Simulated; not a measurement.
# Al2O3: energy over the lattice constants a and c

Aim: map the energy of Al₂O₃ (R-3, No. 148; 10 atoms in the cell) over two coordinates, and find its wells, ridges and stiffness.

Program: an electronic-structure code. Level of theory: DFT PBE, scalar-relativistic, plane waves, PAW. These are calculated values, not measurements.

17 further runs of the same task are left out: 17 set aside as unsound or not needed. Runs told in other sessions of the task aren't counted.

**1. Starting point**

The structure is trigonal, space group R-3 (No. 148). The conventional cell has a = 4.849 Å, b = 4.849 Å, c = 13.570 Å, α = 90.00°, β = 90.00°, γ = 120.00°. Al (site symmetry -3) is surrounded by 6 O at 1.93 Å. Al (site symmetry -3) is surrounded by 6 O at 1.94 Å. Al (site symmetry 3) has 6 O at 1.85 to 2.02 Å in its first shell of neighbours. O (site symmetry 1) is surrounded by 4 Al at 1.85 to 2.02 Å.

Coordinates:

```cif
data_structure
_symmetry_space_group_name_H-M 'P 1'
_symmetry_Int_Tables_number 1
_cell_length_a 5.3197
_cell_length_b 5.3197
_cell_length_c 5.3197
_cell_angle_alpha 54.225
_cell_angle_beta 54.225
_cell_angle_gamma 54.225
_cell_volume 92.10
loop_
_atom_site_label
_atom_site_type_symbol
_atom_site_fract_x
_atom_site_fract_y
_atom_site_fract_z
_atom_site_occupancy
Al1 Al 0.00000 0.00000 0.00000 1
Al2 Al 0.50000 0.50000 0.50000 1
Al3 Al 0.69307 0.69307 0.69307 1
Al4 Al 0.30693 0.30693 0.30693 1
O1 O 0.39626 0.10766 0.72041 1
O2 O 0.89234 0.27959 0.60374 1
O3 O 0.27959 0.60374 0.89234 1
O4 O 0.72041 0.39626 0.10766 1
O5 O 0.10766 0.72041 0.39626 1
O6 O 0.60374 0.89234 0.27959 1
```

It goes back to an entry of the Materials Project, which need not be the stable form.

It is the result of an earlier relaxation at this level (volume 9.21 Å³/atom; gap on the mesh: 5.67 eV).

**2. The grid**

The energy is mapped over the lattice constants a and c of the conventional cell.

The axes are (1) lattice constant a (and b): 7 values from 4.703 to 4.994 Å; (2) lattice constant c: 7 values from 11.94 to 15.20 Å.

Nothing else is relaxed (fractional coordinates fixed). Energies count from the relaxed crystal. Points are written as (first, second).

Of the runs on the grid, 8 are shown in the steps below; the others differ only in the two coordinates.

**3. The run at (4.703 Å, 14.11 Å)**

File input.yaml:

```yaml
crystal:
  lattice:
    - [2.35165, 1.3577257606, 4.7044333333]
    - [-2.35165, 1.3577257606, 4.7044333333]
    - [0.0, -2.7154515211, 4.7044333333]
  atoms:
    - { symbol: Al, position: [0.0, 0.0, 0.0] }
    - { symbol: Al, position: [0.5, 0.5, 0.5] }
    - { symbol: Al, position: [0.6930720587, 0.6930720587, 0.6930720587] }
    - { symbol: Al, position: [0.3069279413, 0.3069279413, 0.3069279413] }
    - { symbol: O, position: [0.3962553302, 0.1076563051, 0.7204101165] }
    - { symbol: O, position: [0.8923436949, 0.2795898835, 0.6037446698] }
    - { symbol: O, position: [0.2795898835, 0.6037446698, 0.8923436949] }
    - { symbol: O, position: [0.7204101165, 0.3962553302, 0.1076563051] }
    - { symbol: O, position: [0.1076563051, 0.7204101165, 0.3962553302] }
    - { symbol: O, position: [0.6037446698, 0.8923436949, 0.2795898835] }
basis:
  ecutwfc: 520.0
kpoints:
  mp_grid: { grid: [6, 6, 6] }
hamiltonian:
  xc: pbe
  pseudopotentials: { kind: paw, paw: { folder: soft_1 } }
scf:
  occupations: { method: gaussian, width: 0.05 }
output:
  forces: true
  stress: true
  eigenvalues: true
```

Started as:

```sh
dft run input.yaml --threads 2 --pin off --max-ram 4096MiB --backend cpu --events-out ev --progress --plain --runs-dir out
```

Standard output (excerpt; [...] marks lines left out):

```text
Warning: RAYON_NUM_THREADS=2 ignored (pool sized by the plan → 2); use --threads N
[...]
Pseudopotentials: kind: paw
Pseudopotential: Al, paw, valence charge 3, recommended cutoff 420 eV (normal), <dir>
Pseudopotential: O, paw, valence charge 6, recommended cutoff 420 eV (normal), <dir>
Functional definition: PBE
[...]
Crystal: 10 atoms, lattice volume = 90.125 Å³
Basis set: ecut = 520 eV, 2417 PW (Γ), exchange–correlation on 90×90×90 points (8 copies of the dense FFT grid, shifted against one another)
Bands: 34, of which v1, the nominal top of the filled ones, is band 24 counted from 1 (23 counted from 0)
Symmetry: 6 space group operations
Space group: R-3 (ITA 148), of the structure as read, at distance tolerance 4.5e-5 Å
k-points: 40 of 216
[...]
SCF iter   1: F=—  HF=-5572.499716 eV  |F-HF|=—  |Δ(HF+E_count)|=         —  Δρ=1.27e-1  dr2=1.40e1  ethr=3.10e-3  ⟨swp⟩=7.2  Hψ=6932  notcnv=0  defer=8
[...]
SCF iter   8: F=-5568.631832 eV  HF=-5568.631832 eV  |F-HF|=5.69e-9  |Δ(HF+E_count)|=   1.67e-7  Δρ=2.58e-6  dr2=4.63e-9  ethr=2.08e-10  ⟨swp⟩=12.6  Hψ=7724  notcnv=0
[...]
SCF converged after 8 iterations
Free energy (F): -5568.631832 eV
[...]
E sigma→0 (E₀):  -5568.631832 eV
Fermi energy:    9.827799 eV
[...]
--- Forces (eV/Å), atoms counted from 1 ---
  atom   1  Al     0.00000000     0.00000000     0.00000000
  atom   2  Al    -0.00000000     0.00000000     0.00000000
  atom   3  Al     0.00000000    -0.00000000    -0.50785371
  atom   4  Al    -0.00000000     0.00000000     0.50785371
  atom   5  O     -0.00240548    -0.22956005    -0.16118927
  atom   6  O      0.19760210    -0.11686323     0.16118927
  atom   7  O     -0.20000758    -0.11269682     0.16118927
  atom   8  O      0.20000758     0.11269682    -0.16118927
[...]
--- Stress (GPa, compression-positive) ---
       16.260413      -0.000003      -0.000000
        0.000003      16.260413      -0.000000
       -0.000000      -0.000000     -11.833562
  P = ⅓ Tr σ = 6.8958 GPa (68.958 kbar)
--- Band table (eV; the first three rows and the last of 40) ---
[...]
```

Wall time 9.6 s (2 threads of Arm Neoverse N1, shared host); peak memory 0.45 GiB.

On the map this point reads 40 meV/atom.

**4. The run at (4.703 Å, 11.94 Å)**

input.yaml: that of step 3 with these lines changed.

```diff
@@ -2,5 +2,5 @@
   lattice:
-    - [2.35165, 1.3577257606, 4.7044333333]
-    - [-2.35165, 1.3577257606, 4.7044333333]
-    - [0.0, -2.7154515211, 4.7044333333]
+    - [2.35165, 1.3577257606, 3.9806666667]
+    - [-2.35165, 1.3577257606, 3.9806666667]
+    - [0.0, -2.7154515211, 3.9806666667]
   atoms:
```

Started as:

```sh
dft run input.yaml --threads 2 --pin off --max-ram 4096MiB --backend cpu --events-out ev --progress --plain --runs-dir out
```

Standard output (excerpt; [...] marks lines left out):

```text
[...]
SCF converged after 8 iterations
Free energy (F): -5566.092344 eV
[...]
E sigma→0 (E₀):  -5566.092344 eV
Fermi energy:    13.016065 eV
[...]
--- Forces (eV/Å), atoms counted from 1 ---
  atom   1  Al    -0.00000000     0.00000000    -0.00000000
  atom   2  Al     0.00000000     0.00000000    -0.00000000
  atom   3  Al    -0.00000000     0.00000000     1.88138827
  atom   4  Al     0.00000000    -0.00000000    -1.88138827
  atom   5  O     -0.18630399    -0.45263359     1.73915439
  atom   6  O      0.29884019    -0.38766078    -1.73915439
  atom   7  O     -0.48514418    -0.06497281    -1.73915439
  atom   8  O      0.48514418     0.06497281     1.73915439
[...]
--- Stress (GPa, compression-positive) ---
       43.770023       0.000001      -0.000000
       -0.000001      43.770023       0.000000
       -0.000000       0.000000      81.177116
  P = ⅓ Tr σ = 56.2391 GPa (562.391 kbar)
--- Band table (eV; the first three rows and the last of 40) ---
[...]
```

Wall time 9.4 s (2 threads of Arm Neoverse N1, shared host); peak memory 0.4 GiB.

On the map this point reads 294 meV/atom.

**5. Grid point (4.994 Å, 15.20 Å)**

input.yaml: that of step 4 with these lines changed.

```diff
@@ -2,5 +2,5 @@
   lattice:
-    - [2.35165, 1.3577257606, 3.9806666667]
-    - [-2.35165, 1.3577257606, 3.9806666667]
-    - [0.0, -2.7154515211, 3.9806666667]
+    - [2.49715, 1.4417302247, 5.0663333333]
+    - [-2.49715, 1.4417302247, 5.0663333333]
+    - [0.0, -2.8834604494, 5.0663333333]
   atoms:
```

Started as:

```sh
dft run input.yaml --threads 2 --pin off --max-ram 4096MiB --backend cpu --events-out ev --progress --plain --runs-dir out
```

Standard output (excerpt; [...] marks lines left out):

```text
[...]
SCF converged after 8 iterations
Free energy (F): -5567.095412 eV
[...]
E sigma→0 (E₀):  -5567.095412 eV
Fermi energy:    6.629544 eV
[...]
--- Forces (eV/Å), atoms counted from 1 ---
  atom   1  Al     0.00000000     0.00000000    -0.00000000
  atom   2  Al     0.00000000     0.00000000     0.00000000
  atom   3  Al    -0.00000000     0.00000000    -0.25683718
  atom   4  Al     0.00000000     0.00000000     0.25683718
  atom   5  O      0.32827295     0.07227024    -1.22739225
  atom   6  O      0.10154862     0.32042784     1.22739225
  atom   7  O      0.22672434    -0.24815760     1.22739225
  atom   8  O     -0.22672434     0.24815760    -1.22739225
[...]
--- Stress (GPa, compression-positive) ---
      -17.927676      -0.000005      -0.000000
        0.000005     -17.927676      -0.000000
       -0.000000      -0.000000     -38.130203
  P = ⅓ Tr σ = -24.6619 GPa (-246.619 kbar)
--- Band table (eV; the first three rows and the last of 40) ---
[...]
```

Wall time 11 s (2 threads of Arm Neoverse N1, shared host); peak memory 0.48 GiB.

Energy on the map's scale: 194 meV/atom.

**6. The run at (4.703 Å, 12.48 Å)**

input.yaml: that of step 5 with these lines changed.

```diff
@@ -2,5 +2,5 @@
   lattice:
-    - [2.49715, 1.4417302247, 5.0663333333]
-    - [-2.49715, 1.4417302247, 5.0663333333]
-    - [0.0, -2.8834604494, 5.0663333333]
+    - [2.35165, 1.3577257606, 4.1616333333]
+    - [-2.35165, 1.3577257606, 4.1616333333]
+    - [0.0, -2.7154515211, 4.1616333333]
   atoms:
@@ -29 +29,5 @@
   eigenvalues: true
+  write_density: true
+  write_potential: true
+  elf: true
+  volumetric_format: npy
```

Started as:

```sh
dft run input.yaml --threads 2 --pin off --max-ram 4096MiB --backend cpu --events-out ev --progress --plain --runs-dir out
```

Standard output (excerpt; [...] marks lines left out):

```text
[...]
SCF converged after 8 iterations
Free energy (F): -5567.518454 eV
[...]
E sigma→0 (E₀):  -5567.518454 eV
Fermi energy:    12.106678 eV
[...]
--- Forces (eV/Å), atoms counted from 1 ---
  atom   1  Al    -0.00000000     0.00000000     0.00000000
  atom   2  Al     0.00000000     0.00000000     0.00000000
  atom   3  Al     0.00000000     0.00000000     0.88596858
  atom   4  Al     0.00000000    -0.00000000    -0.88596858
  atom   5  O     -0.17711004    -0.32997303     1.24664683
  atom   6  O      0.19721001    -0.31836831    -1.24664683
  atom   7  O     -0.37432005    -0.01160473    -1.24664683
  atom   8  O      0.37432005     0.01160473     1.24664683
[...]
--- Stress (GPa, compression-positive) ---
       33.996103      -0.000000      -0.000000
        0.000000      33.996103       0.000000
       -0.000000       0.000000      51.526199
  P = ⅓ Tr σ = 39.8395 GPa (398.395 kbar)
--- Band table (eV; the first three rows and the last of 40) ---
[...]
```

Run time: 13 s. Hardware: 2 threads of Arm Neoverse N1, shared host; peak memory 0.42 GiB.

The maps below are laid out on this run's own conventional cell (a, b, c = 4.703, 4.703, 12.485 Å).

Density in a lattice plane of the grid's cell (edges 4.70 and 12.48 Å, at 0.000 of the third edge), which holds Al and O.

Ten even steps from '0' (0.03 e/Å³) to '9' (8.01 e/Å³):
```
0000004510
0000004510
0000000000
0001100000
0017810000
0002300000
0000000100
0000004930
0000001310
0000000000
0013100000
0039400000
0001000000
0000003200
0000018710
0000001100
0000000000
0015400000
0015400000
0000000000
```
Columns run along the first of these edges and rows up along the second, over one cell in 10 and 20 even steps from the bottom left corner. Atoms in the plane (fractional): Al at (0.00, 0.00), Al at (0.00, 0.50), Al at (0.00, 0.31), Al at (0.00, 0.69), O at (0.69, 0.59), O at (0.37, 0.74), O at (0.63, 0.26), O at (0.31, 0.41).

ELF in the same plane.

Ten even steps from ' ' (0.01) to '@' (0.85):
```
        ..##%%##@@++
        ..%%%%%%@@==
          ..**##--  
  ..**@@@@++        
  ++@@##**@@::      
....%%@@@@##..      
      ..::..**%%%%--
....      ##%%--@@**
          ++@@@@@@++
..  ::--..  ..--::  
  ++@@@@@@++        
..**@@--%%##      ..
  --%%%%**..::..    
..      ..##@@@@%%..
        ::@@**##@@++
          ++@@@@**..
    --##**..        
  ==@@%%%%%%..      
  ++@@##%%##..      
::  --++==..==++--  
```
Columns run along the first of these edges and rows up along the second, over one cell in 10 and 20 even steps from the bottom left corner. Atoms in the plane (fractional): Al at (0.00, 0.00), Al at (0.00, 0.50), Al at (0.00, 0.31), Al at (0.00, 0.69), O at (0.69, 0.59), O at (0.37, 0.74), O at (0.63, 0.26), O at (0.31, 0.41).

Both are smooth fields of the valence electrons: close to the nuclei they are not physical.

Outside the cores ELF peaks at 0.87 on the O–Al line, 0.7 Å from O; 0.86 beside O, off the lines to its neighbours, 0.7 Å from O; 0.84 in the shell around O, 0.7 Å from O.

Energy on the map's scale: 152 meV/atom.

**7. Grid point (4.849 Å, 14.11 Å)**

input.yaml: that of step 6 with these lines changed.

```diff
@@ -2,5 +2,5 @@
   lattice:
-    - [2.35165, 1.3577257606, 4.1616333333]
-    - [-2.35165, 1.3577257606, 4.1616333333]
-    - [0.0, -2.7154515211, 4.1616333333]
+    - [2.4243972432, 1.399726401, 4.7044333333]
+    - [-2.4243972432, 1.399726401, 4.7044333333]
+    - [0.0, -2.7994528019, 4.7044333333]
   atoms:
@@ -29,5 +29 @@
   eigenvalues: true
-  write_density: true
-  write_potential: true
-  elf: true
-  volumetric_format: npy
```

Started as:

```sh
dft run input.yaml --threads 2 --pin off --max-ram 4096MiB --backend cpu --events-out ev --progress --plain --runs-dir out
```

Standard output (excerpt; [...] marks lines left out):

```text
[...]
SCF converged after 8 iterations
Free energy (F): -5568.853975 eV
[...]
E sigma→0 (E₀):  -5568.853975 eV
Fermi energy:    8.739654 eV
[...]
--- Forces (eV/Å), atoms counted from 1 ---
  atom   1  Al     0.00000000     0.00000000     0.00000000
  atom   2  Al     0.00000000     0.00000000    -0.00000000
  atom   3  Al    -0.00000000    -0.00000000    -0.26613297
  atom   4  Al     0.00000000     0.00000000     0.26613297
  atom   5  O      0.08317378    -0.01272440    -0.39625725
  atom   6  O      0.05260654     0.06566841     0.39625725
  atom   7  O      0.03056724    -0.07839280     0.39625725
  atom   8  O     -0.03056724     0.07839280    -0.39625725
[...]
--- Stress (GPa, compression-positive) ---
       -2.723546      -0.000004       0.000000
        0.000004      -2.723546      -0.000000
        0.000000      -0.000000     -15.319370
  P = ⅓ Tr σ = -6.9222 GPa (-69.222 kbar)
--- Band table (eV; the first three rows and the last of 40) ---
[...]
```

It took 10 s on 2 threads of Arm Neoverse N1, shared host; peak memory 0.46 GiB.

Energy on the map's scale: 18 meV/atom.

**8. Point (4.703 Å, 14.66 Å)**

input.yaml: that of step 7 with these lines changed.

```diff
@@ -2,5 +2,5 @@
   lattice:
-    - [2.4243972432, 1.399726401, 4.7044333333]
-    - [-2.4243972432, 1.399726401, 4.7044333333]
-    - [0.0, -2.7994528019, 4.7044333333]
+    - [2.35165, 1.3577257606, 4.8853666667]
+    - [-2.35165, 1.3577257606, 4.8853666667]
+    - [0.0, -2.7154515211, 4.8853666667]
   atoms:
```

Started as:

```sh
dft run input.yaml --threads 2 --pin off --max-ram 4096MiB --backend cpu --events-out ev --progress --plain --runs-dir out
```

Standard output (excerpt; [...] marks lines left out):

```text
Warning: RAYON_NUM_THREADS=2 ignored (pool sized by the plan → 2); use --threads N
[...]
[... 4 set-up lines as earlier in the session ...]
[...]
Crystal: 10 atoms, lattice volume = 93.591 Å³
Basis set: ecut = 520 eV, 2545 PW (Γ), exchange–correlation on 90×90×90 points (8 copies of the dense FFT grid, shifted against one another)
Bands: 34, of which v1, the nominal top of the filled ones, is band 24 counted from 1 (23 counted from 0)
[... 2 set-up lines as earlier in the session ...]
k-points: 40 of 216
[...]
SCF iter   1: F=—  HF=-5571.928057 eV  |F-HF|=—  |Δ(HF+E_count)|=         —  Δρ=1.21e-1  dr2=1.36e1  ethr=3.10e-3  ⟨swp⟩=7.2  Hψ=6920  notcnv=0  defer=12
[...]
SCF iter   8: F=-5568.209758 eV  HF=-5568.209758 eV  |F-HF|=7.17e-9  |Δ(HF+E_count)|=   2.45e-7  Δρ=2.94e-6  dr2=6.41e-9  ethr=2.08e-10  ⟨swp⟩=12.9  Hψ=7841  notcnv=0
[...]
SCF converged after 8 iterations
Free energy (F): -5568.209758 eV
[...]
E sigma→0 (E₀):  -5568.209758 eV
Fermi energy:    9.166556 eV
[...]
--- Forces (eV/Å), atoms counted from 1 ---
  atom   1  Al     0.00000000     0.00000000     0.00000000
  atom   2  Al     0.00000000     0.00000000     0.00000000
  atom   3  Al    -0.00000000    -0.00000000    -0.59805958
  atom   4  Al     0.00000000     0.00000000     0.59805958
  atom   5  O      0.09302708    -0.25975683    -0.58432379
  atom   6  O      0.27146956    -0.04931460     0.58432379
  atom   7  O     -0.17844248    -0.21044223     0.58432379
  atom   8  O      0.17844248     0.21044223    -0.58432379
[...]
--- Stress (GPa, compression-positive) ---
       13.023669      -0.000003      -0.000000
        0.000003      13.023669      -0.000000
       -0.000000      -0.000000     -26.770282
  P = ⅓ Tr σ = -0.2410 GPa (-2.410 kbar)
--- Band table (eV; the first three rows and the last of 40) ---
[...]
```

Wall time 10 s (2 threads of Arm Neoverse N1, shared host); peak memory 0.46 GiB.

On the map this point reads 83 meV/atom.

(Continued in part 2 of 2.)
